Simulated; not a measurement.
**Al2O3 (C2/c): projected density of states from a Python script**

Aim: a projected density of states, for Al2O3 (C2/c), run from a script.

Program: the Python package of the program. Level of theory: DFT PBEsol, plane waves, PAW. These are calculated values, not measurements.

### 1 The structure

Symmetry: C2/c, No. 15, monoclinic system. Conventional cell: a = 8.867 Å, b = 5.740 Å, c = 5.146 Å, α = 90.00°, β = 115.17°, γ = 90.00°. Around Al (site symmetry 1) lie 5 O at 1.78 to 2.02 Å. O (site symmetry 1) has 3 Al at 1.78 to 1.89 Å as nearest neighbours. O (site symmetry 2) has 4 Al at 1.88 to 2.02 Å as nearest neighbours.

al2o3.extxyz, read by the script:

```xyz
10
Lattice="4.43347718 -2.86989632 0.0 4.43347718 2.86989632 0.0 -2.18855244 0.0 4.65785657" Properties=species:S:1:pos:R:3 pbc="T T T"
Al    0.19461866    0.53158229    2.70641495
Al    6.48378326   -0.53158229    1.95144161
Al    1.28889489   -0.53158229    0.37748667
Al    5.38950704    0.53158229    4.28036990
O     1.76491468    0.60860169    1.65332016
O     3.88633907    2.62514008    1.16446414
O     6.00776347    0.60860169    0.67560812
O     4.91348724   -0.60860169    3.00453640
O     2.79206285   -2.62514008    3.49339243
O     0.67063846   -0.60860169    3.98224845
```

### 2 Script

The input, pdos_al2o3.py:

```python
"""Which atoms and shells make the states of Al2O3."""

import dft as az
import matplotlib.pyplot as plt
import numpy as np


def main() -> None:
    xtal = az.Crystal.from_extxyz("al2o3.extxyz")

    setup = xtal.calculation()
    setup = setup.occupations(az.OccupationsMethod.FIXED)
    setup = setup.functional("pbesol").basis(19 * az.Ha)
    setup = setup.kpoints(6, 6, 6)
    setup = setup.scf(extra_bands=26)
    setup = setup.density_of_states(projected=True, energy_step=0.05)
    outcome = setup.run(threads=1, backend="cpu")
    data = outcome.report

    dos = outcome.density_of_states()
    energy = np.asarray(dos.energies_ev) - dos.fermi_ev
    curves = {}
    for site in outcome.projected_density_of_states().sites:
        for shell in site.shells:
            weight = sum(np.sum(curve.g_bin_mean_per_ev, axis=0) for curve in shell.curves)
            name = f"{site.species} {shell.label}"
            curves[name] = curves.get(name, 0) + weight

    window = (energy > -8) & (energy < 6)
    fig, ax = plt.subplots(figsize=(5.5, 3.5))
    for name, g in curves.items():
        if g[window].max() > 0.05:
            ax.plot(energy[window], g[window], label=name, lw=1)
            print(f"{name:8s} peak {g[window].max():7.3f} states/eV at {energy[window][g[window].argmax()]:6.2f} eV")
    ax.set(xlabel="E - E_F (eV)", ylabel="states/eV")
    ax.legend(fontsize=7)
    fig.tight_layout()
    fig.savefig("pdos.png", dpi=100)


if __name__ == "__main__":
    main()
```

### 3 The input behind the calls

The package turns the script's settings into the engine's input:

```yaml
crystal:
  lattice:
    - [4.43347718, -2.86989632, 0.0]
    - [4.43347718, 2.86989632, 0.0]
    - [-2.18855244, 0.0, 4.65785657]
  atoms:
    - { symbol: Al, position: [0.07274899842015328, 0.25797599993078624, 0.5810429989260061] }
    - { symbol: Al, position: [0.9272510010499438, 0.7420239995393109, 0.41895699892708377] }
    - { symbol: Al, position: [0.25797600132352067, 0.07274899981288771, 0.08104299999946113] }
    - { symbol: Al, position: [0.7420239998042624, 0.9272510013148954, 0.9189570000005389] }
    - { symbol: O, position: [0.1806220002956805, 0.3926859991790966, 0.354952999336345] }
    - { symbol: O, position: [0.04264200025867432, 0.9573579994763742, 0.24999999946327245] }
    - { symbol: O, position: [0.607314001683735, 0.819378000567151, 0.14504699959019993] }
    - { symbol: O, position: [0.8193779991744166, 0.6073140002910005, 0.6450469985167449] }
    - { symbol: O, position: [0.9573579997413257, 0.04264200052362585, 0.7500000005367276] }
    - { symbol: O, position: [0.39268599944404814, 0.18062200056063202, 0.8549530004098002] }
basis:
  ecutwfc: 517.016338673772
kpoints:
  mp_grid:
    grid: [6, 6, 6]
hamiltonian:
  xc: pbesol
scf:
  n_extra_bands: 26
  occupations:
    method: fixed
output:
  dos:
    de: 0.05
    projected: true
```

### 4 Launch

Started as:

```console
> python pdos_al2o3.py
```

Standard output:

```text
Al 3S    peak   0.893 states/eV at  -5.67 eV
Al 3P    peak   1.017 states/eV at  -4.27 eV
O 2S     peak   0.214 states/eV at  -4.52 eV
O 2P     peak  13.163 states/eV at  -0.67 eV
```

It took 30 s on 1 thread of Arm Neoverse V1, shared host; peak memory 0.7 GiB.

### 5 The run's own record

From the engine's report, whether the script printed it or not:

| item | value |
| --- | --- |
| SCF cycles in all | 7 |
| k-points solved | 68 |
| plane waves | 3171 |
| bands | 50 |
| valence electrons | 48 |
| free energy (eV) | -5477.35182 |
| Fermi level (eV) | 3.488 |
| lowest empty less highest filled level on the mesh, by band count (eV) | 4.485 |

### 6 The density of states that the run wrote

From dos.tsv among the run's results, states per cell in windows of 2 eV from the Fermi level (on a coarse mesh the curve is spiky, and it ends where the bands solved end):

| from | to | states |
| --- | --- | --- |
| -10 | -8 | 0.00 |
| -8 | -6 | 0.62 |
| -6 | -4 | 8.85 |
| -4 | -2 | 10.49 |
| -2 | 0 | 16.04 |
| 0 | 2 | 0.00 |
| 2 | 4 | 0.00 |
| 4 | 6 | 0.41 |
| 6 | 8 | 2.59 |

### 7 Summary of results

| quantity | value |
| --- | --- |
| free energy | -5477.3518 eV (-547.7352 eV/atom) |
| gap on the mesh | 4.49 eV |

In words: On the mesh the gap is 4.49 eV; the true edges may lie between its points. Gaps at this rung are as a rule too small against experiment. Caveats:
- Peaks are the largest values inside the energy window taken; deeper bands lie outside it.
- The crystal has a gap of about 4.49 eV on the mesh; bins of finite width blur the band edges.
- The structure comes from a database of computed cells and needn't be a stable or known phase.
- Curves are summed over the cell's atoms. Only shells that the potentials hold have channels, so projections don't add up to the total, least of all where a shell is missing (p of most metals); heights and places of peaks move with the mesh.
- The density of states is complete only as far up as bands were computed.
